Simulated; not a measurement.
CrBr2:

```
CELL_PARAMETERS angstrom
3.74467 -1.83106 0.00000
3.74467 1.83106 0.00000
-0.72685 0.00000 6.46595
ATOMIC_POSITIONS crystal
Br 0.35423 0.35423 0.76677
Br 0.64577 0.64577 0.23323
Cr 0.00000 0.00000 0.00000
```

The cell is a database's computed one.

```yaml
Program: an electronic-structure code
Task: relaxation of cell and atoms
Functional: revPBE
Potentials_or_basis: built-in PAW
Cutoff: "420 eV (not typed: the program's choice for these potentials)"
k_mesh: 8 × 8 × 4
Occupations: fermi-dirac, width 0.05 eV
Spin: collinear spin, ferromagnetic start
Starting_moments: "[0.0, 0.0, 3.0] μB"
```

At the start: volume 29.56 Å³/atom.

Task: Where does the relaxation end?

Result: It ends after 29 steps and the volume is 53.08 Å³/atom (+79.6 %); space group C2/m (No. 12, to 0.05 Å); moment 4.00 μB per cell.

The path:
```
step  energy change (eV)  largest force (eV/Å)  volume (Å³)
   1              0.0000                0.0340        88.67
   2             -0.0372                0.1402        97.17
   3             -0.0579                0.0513       102.47
   4             -0.0641                0.0208       105.83
   5             -0.0644                0.0043       106.22
   6             -0.0644                0.0035       106.27
   7             -0.0753                0.0038       106.27
   8             -0.0805                0.0068       109.94
   9             -0.0853                0.0360       118.18
  10             -0.0845                0.0383       121.82
  11             -0.0855                0.0015       120.94
  12             -0.0856                0.0034       120.95
  13             -0.0856                0.0025       120.98
  14             -0.0900                0.0023       120.98
  15             -0.0912                0.0332       125.45
  16             -0.0913                0.0733       134.71
  17             -0.0921                0.0132       134.67
  18             -0.0921                0.0021       134.85
  19             -0.0949                0.0020       134.85
  20             -0.0954                0.0009       136.76
  21             -0.0966                0.0070       143.22
  22             -0.0958                0.0126       149.86
  23             -0.0963                0.0002       148.72
  24             -0.0993                0.0002       148.72
  25             -0.0997                0.0048       149.77
  26             -0.1006                0.0273       154.49
  27             -0.1000                0.0430       160.27
  28             -0.1008                0.0057       159.25
  29             -0.1029                0.0058       159.25
```

Final structure:
```yaml
crystal:
  lattice:
    - [5.37058, -1.82465, -0.03641]
    - [5.37058, 1.82465, -0.03641]
    - [-1.10531, 0.00000, 8.13310]
  atoms:
    - { symbol: Br, position: [0.39936, 0.39936, 0.81321] }
    - { symbol: Br, position: [0.60064, 0.60064, 0.18679] }
    - { symbol: Cr, position: [0.00000, 0.00000, 0.00000] }
```

Caveat: the volume moved by over 15 %; the plane-wave basis is chosen anew once the cell has moved, so the energies of steps on either side of that aren't comparable; this functional lacks dispersion, which binds the layers, so the pressure and a relaxed spacing across them are unreliable, and here the layers came unbound; the PAW data sets come from PBE, with cores solved anew for the run's functional, which leaves a small shift of forces and pressure.

The revPBE cell relaxation behind this (3 atoms in its input) needed 16 min on 2 threads of AMD EPYC 7571, with a peak memory of 0.81 GiB. The command was `dft run input.yaml --threads 2 --pin off --max-ram 5632MiB --backend cpu --events-out ev --progress --plain --runs-dir out`. The host was shared, so the time is rough. The program was a development build.
